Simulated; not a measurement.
# InS2 (doublet): relaxing a cheap start

Where does this start of InS2 (doublet) end when it is relaxed?

The runs use an electronic-structure code, Gaussian basis; UKS PBE0/def2-TZVP.

## Step 1: The system as given

3 atoms, charge 0, spin multiplicity 2.

Atoms are counted from 1 here; the program's logs count them from 0.

Bond lengths: In1–S2 2.371 Å, In1–S3 2.371 Å. Angles: S2–In1–S3 180.0°.

Geometry (Å):

```xyz
3

In    0.00000    0.00000    0.00000
S     0.00000    0.00000   -2.37107
S     0.00000    0.00000    2.37107
```

The start was built by rule and, where that kept it together, relaxed with GFN2-xTB. Sticks and bond lists go by distance. No spin-orbit coupling is included. Elements past krypton take def2 core potentials.

## Step 2: The run

in.yaml

```yaml
crystal:
  periodic: [false, false, false]
  atoms:
    - {symbol: In, position_ang: [0.000000, 0.000000, 0.000000]}
    - {symbol: S, position_ang: [0.000000, 0.000000, -2.371067]}
    - {symbol: S, position_ang: [0.000000, 0.000000, 2.371067]}
basis:
  gaussian: {orbitals: def2-TZVP}
magnetization: {spin_polarized: true, initial_magnetization: 1}
hamiltonian: {xc: pbe0}
relax: {f_tol: 0.004, max_steps: 80}
```

Command:

```sh
$ dft run in.yaml --threads 1 --pin off --events-out ev --progress --plain --max-ram 2176MiB
```

What it wrote:

```text
Functional definition: PBE0
  name "PBE0"
  cite "Adamo & Barone, J. Chem. Phys. 110, 6158 (1999) doi:10.1063/1.478522"
  cite "Perdew, Burke & Ernzerhof, Phys. Rev. Lett. 77, 3865 (1996) doi:10.1103/PhysRevLett.77.3865"
  parent pbe
  parameter a = 0.25
  parameter kappa = 0.804
  parameter beta = 0.06672455060314922
  exchange = (1 - a)*pbe_x(kappa = kappa, mu = beta*pi^2/3) + a*exact_x
  correlation = pbe_c(beta = beta)
1023 factors; their error is unknown
mean field evaluation 1: about -26835.5896 eV, gradient 1.8e1 eV
mean field evaluation 2: about -26831.2228 eV, gradient 3.3e1 eV
mean field evaluation 4: about -26837.7591 eV, gradient 9.7e-1 eV
mean field evaluation 8: about -26837.8593 eV, gradient 1.5e-1 eV
mean field evaluation 16: about -26837.8594 eV, gradient 5.7e-5 eV
mean field evaluation 32: about -26837.6149 eV, gradient 4.5e0 eV
mean field -26837.85938577 eV, -986.2731410728 hartree, gradient 4.9e-6 eV, S^2 0.786464; 4 other end points of the search recorded, 0 dependent functions left out
the calculation of the forces begins
reference -26837.85941778 eV, -986.2731422490 hartree; 27, 26 occupied and 97, 98 virtual orbitals, 1023 factors
relax step   1: F+E_penalty+E_count = -26837.85938577 eV  Δ(F+E_penalty+E_count) = +0.000e0 eV  max|allowed force component| = 1.775e0 eV/Å  Δτ_max = 0.0000 Å  (99 SCF iters, accepted)
these checks for a lower state are left out or cut short: starts, cluster_reference, orbital_swaps, neighbouring_geometries, increment
1023 factors; their error is unknown
mean field -26838.09555900 eV, -986.2818202788 hartree, gradient 9.5e-6 eV, S^2 0.779584; 0 other end points of the search recorded, 0 dependent functions left out
the calculation of the forces begins
reference -26838.09559106 eV, -986.2818214567 hartree; 27, 26 occupied and 97, 98 virtual orbitals, 1023 factors
relax step   2: F+E_penalty+E_count = -26838.09555900 eV  Δ(F+E_penalty+E_count) = -2.362e-1 eV  max|allowed force component| = 7.346e-1 eV/Å  Δτ_max = 0.1721 Å  (44 SCF iters, accepted)
these checks for a lower state are left out or cut short: starts, cluster_reference, orbital_swaps, neighbouring_geometries, increment
1023 factors; their error is unknown
mean field -26838.12258244 eV, -986.2828133718 hartree, gradient 1.7e-5 eV, S^2 0.781185; 0 other end points of the search recorded, 0 dependent functions left out
the calculation of the forces begins
reference -26838.12261445 eV, -986.2828145483 hartree; 27, 26 occupied and 97, 98 virtual orbitals, 1023 factors
relax step   3: F+E_penalty+E_count = -26838.12258244 eV  Δ(F+E_penalty+E_count) = -2.702e-2 eV  max|allowed force component| = 3.473e-2 eV/Å  Δτ_max = 0.0399 Å  (40 SCF iters, accepted)
these checks for a lower state are left out or cut short: starts, cluster_reference, orbital_swaps, neighbouring_geometries, increment
1023 factors; their error is unknown
mean field evaluation 64: about -26838.0270 eV, gradient 1.1e-4 eV
mean field -26838.12265064 eV, -986.2828158782 hartree, gradient 1.2e-5 eV, S^2 0.781109; 0 other end points of the search recorded, 0 dependent functions left out
the calculation of the forces begins
reference -26838.12268266 eV, -986.2828170548 hartree; 27, 26 occupied and 97, 98 virtual orbitals, 1023 factors
relax step   4: F+E_penalty+E_count = -26838.12265064 eV  Δ(F+E_penalty+E_count) = -6.820e-5 eV  max|allowed force component| = 1.306e-3 eV/Å  Δτ_max = 0.0019 Å  (43 SCF iters, accepted)
1023 factors; their error is unknown
mean field evaluation 96: about -26838.1227 eV, gradient 6.5e-6 eV
mean field -26838.12265064 eV, -986.2828158782 hartree, gradient 1.2e-5 eV, S^2 0.781109; 5 other end points of the search recorded, 0 dependent functions left out
the calculation of the forces begins
reference -26838.12268266 eV, -986.2828170548 hartree; 27, 26 occupied and 97, 98 virtual orbitals, 1023 factors
Total energy: -26838.12268266 eV, -986.2828170548 hartree
Atom 0 at    -0.000000    -0.000000    -0.000000 Å, force    -0.000000    -0.000000     0.000000 eV/Å
Atom 1 at     0.000000     0.000000    -2.236967 Å, force     0.000000     0.000000     0.001306 eV/Å
Atom 2 at     0.000000     0.000000     2.236967 Å, force     0.000000    -0.000000    -0.001306 eV/Å
Dipole moment:    -0.000000    -0.000000    -0.000000 e Å
```

Run time: 23 s. Hardware: 1 thread of AMD EPYC 9R45, shared host; peak memory 0.37 GiB.

The steps of the relaxation:

```csv
step,energy from step 1 (eV),largest force component (eV/Å)
1,0.0000,1.7748
2,-0.2362,0.7346
3,-0.2632,0.0347
4,-0.2633,0.0013
```

Distances of close pairs at the start and the end, largest changes first:

```csv
bond,before (Å),after (Å),change (Å)
In1–S2,2.371,2.237,-0.134
In1–S3,2.371,2.237,-0.134
```

Mulliken charges at the end point, from the report:

```csv
atom,value (e)
In1,0.62
S2,-0.31
S3,-0.31
```

At the end: Bond lengths: In1–S2 2.237 Å, In1–S3 2.237 Å. Angles: S2–In1–S3 180.0°.

## Step 3: Results

| quantity | value |
| --- | --- |
| steps | 4 |
| energy gained | 0.263 eV |
| shift from the start (rms) | 0.109 Å |
| total energy | -26838.1227 eV |
| dipole moment | 0.00 D |
| ⟨S²⟩ | 0.781 |

In words: The bonds of the start are those of the end. In1–S2 went from 2.371 to 2.237 Å. No vibrations were run, so this is a stationary point, not a proven minimum, and this spin need not be the ground state's.
